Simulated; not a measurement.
# TiBr3: guest atoms put in, part 2 of 2

This session takes TiBr3 and sets out to relax the crystal, put Zn on empty sites and find the uptake energy and the swelling and test it as a host for K.

DFT PBE+D3(BJ), scalar-relativistic, plane waves, PAW.

### 5 A first look at the start

input.yaml

```yaml
crystal:
  lattice:
    - [6.3098650335, 0.0324390814, -0.0058556992]
    - [3.1785197255, 5.4419567063, -0.0018936609]
    - [3.1405775313, 1.8239253911, 6.2126847528]
  atoms:
    - { symbol: Ti, position: [0.3241748168, 0.8244410563, 0.9997926591], spin: 0.87 }
    - { symbol: Ti, position: [0.6758251832, 0.1755589437, 0.0002073409], spin: 0.87 }
    - { symbol: Br, position: [0.0831132409, 0.9198642687, 0.7517659611] }
    - { symbol: Br, position: [0.9168867591, 0.0801357313, 0.2482340389] }
    - { symbol: Br, position: [0.2565619848, 0.418487633, 0.2490542231] }
    - { symbol: Br, position: [0.7434380152, 0.581512367, 0.7509457769] }
    - { symbol: Br, position: [0.5855323061, 0.7612647898, 0.2305216962] }
    - { symbol: Br, position: [0.4144676939, 0.2387352102, 0.7694783038] }
    - { symbol: Zn, position: [0.8333333333, 0.3333333333, 0.5] }
    - { symbol: Zn, position: [0.1666666667, 0.6666666667, 0.5] }
basis:
  ecutwfc: 420
kpoints:
  mp_grid: { grid: [4, 4, 4] }
hamiltonian:
  xc: pbe
  dispersion: d3bj
scf:
  occupations: { method: gaussian, width: 0.1 }
  lower_state_search: "off"
output:
  forces: true
  stress: true
  eigenvalues: true
  populations: true
magnetization:
  spin_polarized: true
```

Launch:

```sh
> dft run input.yaml --threads 2 --pin off --max-ram 5120MiB --backend cpu --events-out ev --progress --plain --runs-dir out
```

The log of the run, cut to the lines that bear on the results:

```text
Warning: RAYON_NUM_THREADS=2 ignored (pool sized by the plan → 2); use --threads N
[...]
Pseudopotentials: kind: paw
Pseudopotential: Ti, paw, valence charge 12, recommended cutoff 420 eV (normal), Ti.paw
Pseudopotential: Br, paw, valence charge 7, recommended cutoff 420 eV (normal), Br.paw
Pseudopotential: Zn, paw, valence charge 12, recommended cutoff 420 eV (normal), Zn.paw
Functional definition: PBE
[...]
Crystal: 10 atoms, lattice volume = 212.778 Å³
Basis set: ecut = 420 eV, 4141 PW (Γ), exchange–correlation on 90×90×100 points (8 copies of the dense FFT grid, shifted against one another)
Bands: 56, of which v1, the nominal top of the filled ones, is band 45 counted from 1 (44 counted from 0)
Symmetry: 2 space group operations
Space group: P-1 (ITA 2), of the structure as read, at distance tolerance 6.0e-5 Å
Magnetic group: BNS 2.4 (UNI 4), of the structure as read, at distance tolerance 6.0e-5 Å
[...]
  atom   4  Br    -0.22831179     0.49547208    -0.15635445
  atom   5  Br    -0.29877070    -0.73973217    -0.09758541
  atom   6  Br     0.29877070     0.73973217     0.09758541
  atom   7  Br     0.45880998    -0.00354375    -0.12829107
  atom   8  Br    -0.45880998     0.00354375     0.12829107
[...]
--- Stress (GPa, compression-positive) ---
        6.549609       0.909791       0.521170
        0.909791       6.435662      -0.247595
        0.521170      -0.247594       7.670573
  P = ⅓ Tr σ = 6.8853 GPa (68.853 kbar)
--- Band table (eV; the first three rows and the last of 72) ---
[...]
--- Löwdin populations: 10 sites ---
  site symbol       q [e]    m [muB]
     0     Ti     11.6085     1.1029
     1     Ti     11.6085     1.1029
     2     Br      7.2702    -0.0173
     3     Br      7.2702    -0.0173
     4     Br      7.2706    -0.0109
     5     Br      7.2706    -0.0109
     6     Br      7.3162    -0.0126
     7     Br      7.3162    -0.0126
     8     Zn     11.1366    -0.0782
     9     Zn     11.1366    -0.0782
  spilling = 0.008840 (of n_electrons = 90.000000)
```

It took 36 s on 2 threads of Intel Xeon Platinum 8488C (Sapphire Rapids), shared host; peak memory 0.98 GiB.

### 6 Case: 1 Zn put on empty site 1 in one host cell

The empty site lies 2.59 Å from the nearest host atom; the cell of 1 host cell is widened for the start only if the site is tight.

The cell holds 2 Ti, 6 Br, 1 Zn: a = 6.310 Å, b = 6.302 Å, c = 7.196 Å, α = 63.98°, β = 64.09°, γ = 59.42°.

### 7 Probe: one point at the start

Changes to input.yaml since step 5:

```diff
@@ -15,3 +15,2 @@
     - { symbol: Zn, position: [0.8333333333, 0.3333333333, 0.5] }
-    - { symbol: Zn, position: [0.1666666667, 0.6666666667, 0.5] }
 basis:
```

Launch:

```sh
> dft run input.yaml --threads 2 --pin off --max-ram 5120MiB --backend cpu --events-out ev --progress --plain --runs-dir out
```

The log of the run, cut to the lines that bear on the results:

```text
Warning: RAYON_NUM_THREADS=2 ignored (pool sized by the plan → 2); use --threads N
[...]
[... 5 set-up lines as earlier in the session ...]
[...]
Crystal: 9 atoms, lattice volume = 212.778 Å³
Basis set: ecut = 420 eV, 4141 PW (Γ), exchange–correlation on 90×90×100 points (8 copies of the dense FFT grid, shifted against one another)
Bands: 49, of which v1, the nominal top of the filled ones, is band 39 counted from 1 (38 counted from 0)
Symmetry: 1 space group operations
Space group: P1 (ITA 1), of the structure as read, at distance tolerance 6.0e-5 Å
Magnetic group: BNS 1.1 (UNI 1), of the structure as read, at distance tolerance 6.0e-5 Å
[...]
  atom   3  Br    -0.23035613    -0.60844216    -0.27561737
  atom   4  Br     0.22913027    -0.06702973     0.37249376
  atom   5  Br    -0.06447213    -0.13918864     0.36836612
  atom   6  Br     0.60631767     0.53271030    -0.31531359
  atom   7  Br     0.00693209    -0.12822117     0.32370892
  atom   8  Br    -0.30022602     0.31381867    -0.30176957
[...]
--- Stress (GPa, compression-positive) ---
        3.536182       0.706068       0.421289
        0.706067       3.162809      -0.476331
        0.421289      -0.476330       3.256423
  P = ⅓ Tr σ = 3.3185 GPa (33.185 kbar)
--- Band table (eV; the first three rows and the last of 72) ---
[...]
--- Löwdin populations: 9 sites ---
  site symbol       q [e]    m [muB]
     0     Ti     11.4473     1.4218
     1     Ti     11.4605     1.5340
     2     Br      7.2500    -0.0069
     3     Br      7.2634    -0.0061
     4     Br      7.2665    -0.0060
     5     Br      7.2472     0.0014
     6     Br      7.3092    -0.0072
     7     Br      7.3011     0.0012
     8     Zn     10.9468    -0.0258
  spilling = 0.006513 (of n_electrons = 78.000000)
```

Wall time 50 s (2 threads of Intel Xeon Platinum 8488C (Sapphire Rapids), shared host); peak memory 0.88 GiB.

### 8 Next: 2 K put on empty site 1 in one host cell

The empty site lies 2.59 Å from the nearest host atom; the cell of 1 host cell is widened for the start only if the site is tight.

The cell holds 2 Ti, 6 Br, 2 K: a = 6.310 Å, b = 6.302 Å, c = 8.765 Å, α = 68.89°, β = 68.98°, γ = 59.42°.

### 9 Quick check of gap, pressure and forces

input.yaml

```yaml
crystal:
  lattice:
    - [6.3098650335, 0.0324390814, -0.0058556992]
    - [3.1785197255, 5.4419567063, -0.0018936609]
    - [3.1422167341, 1.8235819494, 7.9771209314]
  atoms:
    - { symbol: Ti, position: [0.32415974, 0.8244257701, 0.9998385055], spin: 0.87 }
    - { symbol: Ti, position: [0.67584026, 0.1755742299, 0.0001614945], spin: 0.87 }
    - { symbol: Br, position: [0.0650629931, 0.9015632177, 0.8066545318] }
    - { symbol: Br, position: [0.9349370069, 0.0984367823, 0.1933454682] }
    - { symbol: Br, position: [0.2746718719, 0.4368491519, 0.1939842968] }
    - { symbol: Br, position: [0.7253281279, 0.5631508479, 0.8060157036] }
    - { symbol: Br, position: [0.6022946074, 0.7782599986, 0.1795496117] }
    - { symbol: Br, position: [0.3977053926, 0.2217400014, 0.8204503883] }
    - { symbol: K, position: [0.8333333332, 0.3333333332, 0.5000000004] }
    - { symbol: K, position: [0.1666666665, 0.6666666665, 0.5000000004] }
basis:
  ecutwfc: 420
kpoints:
  mp_grid: { grid: [4, 4, 2] }
hamiltonian:
  xc: pbe
  dispersion: d3bj
scf:
  occupations: { method: gaussian, width: 0.1 }
  lower_state_search: "off"
output:
  forces: true
  stress: true
  eigenvalues: true
  populations: true
magnetization:
  spin_polarized: true
```

Launch:

```sh
> dft run input.yaml --threads 2 --pin off --max-ram 5120MiB --backend cpu --events-out ev --progress --plain --runs-dir out
```

The log of the run, cut to the lines that bear on the results:

```text
[...]
SCF converged after 17 iterations
Magnetization: 3.9933 μB (43.9967 up, 40.0033 down)
Absolute magnetization: 4.1764 μB (∫|ρ↑−ρ↓|, with the PAW one-centre terms)
Spin contamination: 0.0165 ħ² per cell (⟨S²⟩ above its minimum at these occupations)
[...]
Free energy (F): -24788.586956 eV
[...]
E sigma→0 (E₀):  -24788.575985 eV
Entropy (-TS):   -0.021942 eV (-2.194 meV/atom)
Fermi energy:    7.566879 eV
[...]
--- Forces (eV/Å), atoms counted from 1 ---
  atom   1  Ti     0.25321298     0.13968994    -0.05697971
  atom   2  Ti    -0.25321298    -0.13968994     0.05697971
  atom   3  Br    -0.38321609    -0.27645219    -0.73296081
  atom   4  Br     0.38321609     0.27645219     0.73296081
  atom   5  Br    -0.46056296    -0.32908840     0.75148321
  atom   6  Br     0.46056296     0.32908840    -0.75148321
  atom   7  Br     0.15495928    -0.25017677     0.59291592
  atom   8  Br    -0.15495928     0.25017677    -0.59291592
[...]
--- Stress (GPa, compression-positive) ---
        5.027560       0.605324       0.384203
        0.605325       4.569140      -0.319476
        0.384203      -0.319477       1.638915
  P = ⅓ Tr σ = 3.7452 GPa (37.452 kbar)
--- Band table (eV; the first three rows and the last of 40) ---
[...]
--- Löwdin populations: 10 sites ---
  site symbol       q [e]    m [muB]
     0     Ti     11.4704     1.8813
     1     Ti     11.4704     1.8813
     2     Br      7.3259     0.0001
     3     Br      7.3259     0.0001
     4     Br      7.3253     0.0004
     5     Br      7.3253     0.0004
     6     Br      7.3605    -0.0033
     7     Br      7.3605    -0.0033
     8      K      8.2972     0.0303
     9      K      8.2972     0.0303
  spilling = 0.005252 (of n_electrons = 84.000000)
```

Wall time 22 s (2 threads of Intel Xeon Platinum 8488C (Sapphire Rapids), shared host); peak memory 0.88 GiB.

### 10 Summary of results

This closing draws on all 2 parts. Changes of volume or cell count from the first structure of part 1.

| quantity | value |
| --- | --- |
| relaxed cell | a = 6.250 Å, b = 6.302 Å, c = 7.191 Å, α = 64.06°, β = 64.39°, γ = 60.35° |
| space group (0.01 Å) | P-1 (No. 2) |
| volume | 26.60 Å³/atom |
| total moment | 2.00 μB/cell |
| 2 Zn put on empty site 1 in one host cell | last run: coarse probe, converged |
| 1 Zn put on empty site 1 in one host cell | last run: coarse probe, converged |
| 2 K put on empty site 1 in one host cell | last run: coarse probe, converged |

**Reading.** Relaxation lowered the volume by 4.6 %. The shape changed too: the edges of the input's cell moved by -1.8, -2.1, -0.5 %. No energy is quoted for cases whose relaxation was not finished.
